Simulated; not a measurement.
# WSiH2 (nonet): correlated methods under varied settings

What do other methods and options give for WSiH2 (nonet) at this geometry, and how long do they take?

Program: an electronic-structure code, Gaussian basis. Level of theory: the settings change from run to run. These are calculated values, not measurements.

17 further runs of the same task are left out: 6 that didn't finish, 11 set aside as unsound or not needed.

### 1 The geometry

The geometry is a PBE0/def2-TZVP stationary point (not a proven minimum) of the parent state, kept for this charge and spin. No spin-orbit coupling is included. Elements past krypton take def2 core potentials.

4 atoms, charge 0, spin multiplicity 9.

Atoms are counted from 1 here; the program's logs count them from 0.

Bond lengths: W1–Si2 2.515 Å, Si2–H3 1.489 Å, Si2–H4 1.489 Å. Angles: W1–Si2–H3 124.8°, W1–Si2–H4 124.8°, H3–Si2–H4 110.4°.

### 2 BCCD on ROHF/def2-SVP

The input, in.yaml:

```yaml
crystal:
  periodic: [false, false, false]
  atoms:
    - {symbol: W, position_ang: [0.000000, 0.000000, 0.361868]}
    - {symbol: Si, position_ang: [0.000000, 0.000000, -2.153135]}
    - {symbol: H, position_ang: [0.000000, -1.223003, -3.003086]}
    - {symbol: H, position_ang: [0.000000, 1.223003, -3.003086]}
basis:
  gaussian: {orbitals: def2-SVP}
magnetization: {spin_polarized: false, initial_magnetization: 8}
correlation: {method: bccd, electrons: outside_noble_gas}
scf: {lower_state_search: full}
```

Run with:

```sh
dft run in.yaml --threads 1 --pin off --events-out ev --progress --plain --max-ram 2393MiB
```

The log of the run:

```text
Functional definition: HF
  name "HF"
  cite "Fock, Z. Phys. 61, 126 (1930) doi:10.1007/BF01340294"
  parent pbe
  exchange = exact_x
  correlation = 0
587 factors; integrals over basis functions are off by at most 1.2e-3 eV
mean field evaluation 1: about -9691.3806 eV, gradient 1.2e1 eV
mean field evaluation 2: about -9691.3876 eV, gradient 1.2e1 eV
mean field evaluation 4: about -9692.8180 eV, gradient 2.4e0 eV
mean field evaluation 8: about -9692.8757 eV, gradient 1.1e-1 eV
mean field evaluation 16: about -9692.8626 eV, gradient 6.1e-1 eV
mean field evaluation 32: about -9657.2825 eV, gradient 3.6e2 eV
mean field evaluation 64: about -9640.6293 eV, gradient 3.6e2 eV
mean field evaluation 96: about -9692.8758 eV, gradient 2.2e-6 eV
mean field evaluation 128: about -9641.8543 eV, gradient 7.5e1 eV
mean field evaluation 160: about -9692.8755 eV, gradient 2.2e-1 eV
mean field evaluation 192: about -9690.1141 eV, gradient 7.6e0 eV
mean field -9692.87584795 eV, -356.2066173450 hartree, gradient 2.6e-6 eV, S^2 20.000000; 9 other end points of the search recorded, 0 dependent functions left out
mean field evaluation 224: about -9692.7129 eV, gradient 3.7e0 eV
determinant -9692.87584795 eV, -356.2066173450 hartree, with singles and doubles -9697.40122799 eV, -356.3729219940 hartree
determinant -9691.34940551 eV, -356.1505216201 hartree, with singles and doubles -9695.75125851 eV, -356.3122867341 hartree
determinant -9690.45725755 eV, -356.1177357871 hartree, with singles and doubles -9694.82607841 eV, -356.2782869925 hartree
9 core orbitals not correlated: weight in the atoms' cores, before any rotation towards them, 0.999 or more for the frozen orbitals, at most 0.001 for the correlated occupied ones
reference -9692.87584795 eV, -356.2066173450 hartree; 10, 2 occupied and 41, 49 virtual orbitals, 587 factors
second order -3.71928504 eV of doubles, -0.02902429 eV of singles
cycle   1  -4.52123596 eV  change    4.1e-3 eV  update   5.5e-3
cycle   2  -4.51960751 eV  change    1.6e-3 eV  update   1.3e-3
cycle   3  -4.51933042 eV  change    2.8e-4 eV  update   6.6e-4
cycle   4  -4.51943953 eV  change   -1.1e-4 eV  update   2.9e-4
cycle   5  -4.51951093 eV  change   -7.1e-5 eV  update   9.6e-5
cycle   6  -4.51952026 eV  change   -9.3e-6 eV  update   3.0e-5
cycle   7  -4.51952763 eV  change   -7.4e-6 eV  update   1.0e-5
Total energy: -9697.39537558 eV, -356.3727069218 hartree
```

It took 5.5 s on 1 thread of Arm Neoverse V2, shared host.

From the report: correlation -4.5195 eV; largest double amplitude 0.04.

### 3 BCCD(T) on ROHF/def2-SVP

in.yaml, as its differences from that of step 2:

```diff
@@ -10,3 +10,3 @@
 magnetization: {spin_polarized: false, initial_magnetization: 8}
-correlation: {method: bccd, electrons: outside_noble_gas}
-scf: {lower_state_search: full}
+correlation: {method: bccd_t, electrons: outside_noble_gas}
+accuracy: high
```

The command is unchanged.

The log of the run:

```text
Functional definition: HF
  name "HF"
  cite "Fock, Z. Phys. 61, 126 (1930) doi:10.1007/BF01340294"
  parent pbe
  exchange = exact_x
  correlation = 0
1201 factors; integrals over basis functions are off by at most 3.7e-9 eV
mean field evaluation 1: about -9691.1623 eV, gradient 1.2e1 eV
mean field evaluation 2: about -9691.3942 eV, gradient 1.2e1 eV
mean field evaluation 4: about -9692.8075 eV, gradient 2.6e0 eV
mean field evaluation 8: about -9692.8752 eV, gradient 3.0e-1 eV
mean field evaluation 16: about -9692.8759 eV, gradient 1.8e-8 eV
mean field evaluation 32: about -9688.3384 eV, gradient 1.3e1 eV
mean field evaluation 64: about -9690.4574 eV, gradient 1.1e-2 eV
mean field evaluation 96: about -9689.1612 eV, gradient 1.3e1 eV
mean field -9692.87591436 eV, -356.2066197856 hartree, gradient 5.3e-8 eV, S^2 20.000000; 3 other end points of the search recorded, 0 dependent functions left out
determinant -9692.87591436 eV, -356.2066197856 hartree, with singles and doubles -9697.40125444 eV, -356.3729229660 hartree
determinant -9691.34949859 eV, -356.1505250407 hartree, with singles and doubles -9695.75131383 eV, -356.3122887669 hartree
determinant -9690.53003603 eV, -356.1204103471 hartree, with singles and doubles -9694.92875861 eV, -356.2820604200 hartree
determinant -9690.45735847 eV, -356.1177394960 hartree, with singles and doubles -9694.82613869 eV, -356.2782892075 hartree
9 core orbitals not correlated: weight in the atoms' cores, before any rotation towards them, 0.999 or more for the frozen orbitals, at most 0.001 for the correlated occupied ones
reference -9692.87591436 eV, -356.2066197856 hartree; 10, 2 occupied and 41, 49 virtual orbitals, 1201 factors
second order -3.71926085 eV of doubles, -0.02902390 eV of singles
cycle   1  -4.52119593 eV  change    4.1e-3 eV  update   5.5e-3
cycle   2  -4.51956744 eV  change    1.6e-3 eV  update   1.3e-3
cycle   3  -4.51929041 eV  change    2.8e-4 eV  update   6.6e-4
cycle   4  -4.51939959 eV  change   -1.1e-4 eV  update   2.9e-4
cycle   5  -4.51947090 eV  change   -7.1e-5 eV  update   9.6e-5
cycle   6  -4.51948026 eV  change   -9.4e-6 eV  update   3.0e-5
cycle   7  -4.51948765 eV  change   -7.4e-6 eV  update   1.0e-5
cycle   8  -4.51948885 eV  change   -1.2e-6 eV  update   3.6e-6
cycle   9  -4.51948796 eV  change    8.9e-7 eV  update   1.3e-6
cycle  10  -4.51948798 eV  change   -1.5e-8 eV  update   4.7e-7
cycle  11  -4.51948795 eV  change    2.8e-8 eV  update   1.8e-7
cycle  12  -4.51948794 eV  change    7.8e-9 eV  update   7.1e-8
cycle  13  -4.51948794 eV  change    2.7e-9 eV  update   3.1e-8
cycle  14  -4.51948794 eV  change   -1.6e-9 eV  update   1.8e-8
cycle  15  -4.51948789 eV  change    5.0e-8 eV  update   6.4e-8
cycle  16  -4.51948790 eV  change   -2.9e-9 eV  update   2.0e-8
cycle  17  -4.51948790 eV  change   -3.2e-9 eV  update   5.1e-9
cycle  18  -4.51948790 eV  change  -8.8e-10 eV  update   1.8e-9
cycle  19  -4.51948790 eV  change   4.9e-11 eV  update  6.3e-10
perturbative correction -0.10676565 eV, -0.0039235653 hartree
Total energy: -9697.50216791 eV, -356.3766314678 hartree
```

Run time: 10 s. Hardware: 1 thread of Arm Neoverse V2, shared host; peak memory 0.35 GiB.

From the report: correlation -4.6263 eV; largest double amplitude 0.04.

### 4 BCCD(T)/def2-SVP

in.yaml, as its differences from that of step 3:

```diff
@@ -9,4 +9,5 @@
   gaussian: {orbitals: def2-SVP}
-magnetization: {spin_polarized: false, initial_magnetization: 8}
+magnetization: {spin_polarized: true, initial_magnetization: 8}
+hamiltonian: {xc: {name: r2SCAN}, pseudopotentials: {relativity: scalar}}
 correlation: {method: bccd_t, electrons: outside_noble_gas}
-accuracy: high
+scf: {lower_state_search: full}
```

Same command.

The log of the run:

```text
Functional definition: r2SCAN
  name "r2SCAN"
  cite "Furness, Kaplan, Ning, Perdew & Sun, J. Phys. Chem. Lett. 11, 8208 (2020) doi:10.1021/acs.jpclett.0c02405"
  cite "Furness, Kaplan, Ning, Perdew & Sun, J. Phys. Chem. Lett. 11, 9248 (2020) doi:10.1021/acs.jpclett.0c03077"
  parent r2scan
  parameter k0 = 0.174
  parameter k1 = 0.065
  parameter a1 = 4.9479
  exchange = r2scan_x(k0 = k0, k1 = k1, a1 = a1)
  correlation = r2scan_c
587 factors; integrals over basis functions are off by at most 1.2e-3 eV
mean field evaluation 1: about -9739.1233 eV, gradient 1.2e1 eV
mean field evaluation 2: about -9739.1267 eV, gradient 1.2e1 eV
mean field evaluation 4: about -9740.0976 eV, gradient 2.0e0 eV
mean field evaluation 8: about -9740.1409 eV, gradient 7.1e-2 eV
mean field evaluation 16: about -9740.1409 eV, gradient 9.1e-6 eV
mean field evaluation 32: about -9490.4248 eV, gradient 3.6e2 eV
mean field evaluation 64: about -9740.1409 eV, gradient 1.6e-3 eV
mean field evaluation 96: about -9740.1382 eV, gradient 7.0e-2 eV
mean field -9740.14093845 eV, -357.9435773833 hartree, gradient 9.0e-6 eV, S^2 20.005258; 4 other end points of the search recorded, 0 dependent functions left out
9 core orbitals not correlated: weight in the atoms' cores, before any rotation towards them, 0.999 or more for the frozen orbitals, at most 0.001 for the correlated occupied ones
reference -9707.43234369 eV, -356.7415586965 hartree; 10, 2 occupied and 41, 49 virtual orbitals, 587 factors
second order -3.95964325 eV of doubles, -0.20207171 eV of singles
cycle   1  -4.64078691 eV  change   -4.8e-1 eV  update   5.6e-2
cycle   2  -4.77999741 eV  change   -1.4e-1 eV  update   2.0e-2
cycle   3  -4.80605174 eV  change   -2.6e-2 eV  update   7.2e-3
cycle   4  -4.80449644 eV  change    1.6e-3 eV  update   3.0e-3
cycle   5  -4.80378499 eV  change    7.1e-4 eV  update   9.7e-4
cycle   6  -4.80386460 eV  change   -8.0e-5 eV  update   3.7e-4
cycle   7  -4.80392642 eV  change   -6.2e-5 eV  update   1.3e-4
cycle   8  -4.80394681 eV  change   -2.0e-5 eV  update   4.4e-5
cycle   9  -4.80394552 eV  change    1.3e-6 eV  update   1.6e-5
cycle  10  -4.80394404 eV  change    1.5e-6 eV  update   6.4e-6
perturbative correction -0.10765335 eV, -0.0039561876 hartree
Total energy: -9712.34394108 eV, -356.9220565714 hartree
Relativity: scalar
```

It took 16 s on 1 thread of Arm Neoverse V2, shared host.

From the report: ⟨S²⟩ of the determinant 20.005 (pure nonet: 20.00); correlation -4.9116 eV; largest double amplitude 0.04.

### 5 The runs in one table

```csv
level,correlated,functions,energy (eV),time
BCCD on ROHF/def2-SVP,outside noble gas,60,-9697.3954,5.5 s
BCCD(T) on ROHF/def2-SVP,outside noble gas,60,-9697.5022,10 s
"BCCD(T)/def2-SVP (on r2SCAN orbitals, relativity set)",outside noble gas,60,-9712.3439,16 s
```

### 6 Outcome

```
quantity                                                        value
    runs                                                            3
quickest                                 BCCD on ROHF/def2-SVP, 5.5 s
 slowest  BCCD(T)/def2-SVP (on r2SCAN orbitals, relativity set), 16 s
```

What this shows: Total energies in different bases, with other cores or another treatment of relativity can't be set against each other. BCCD(T)/def2-SVP (on r2SCAN orbitals, relativity set) took 3 times as long as BCCD on ROHF/def2-SVP; the jobs differ in more than the method.
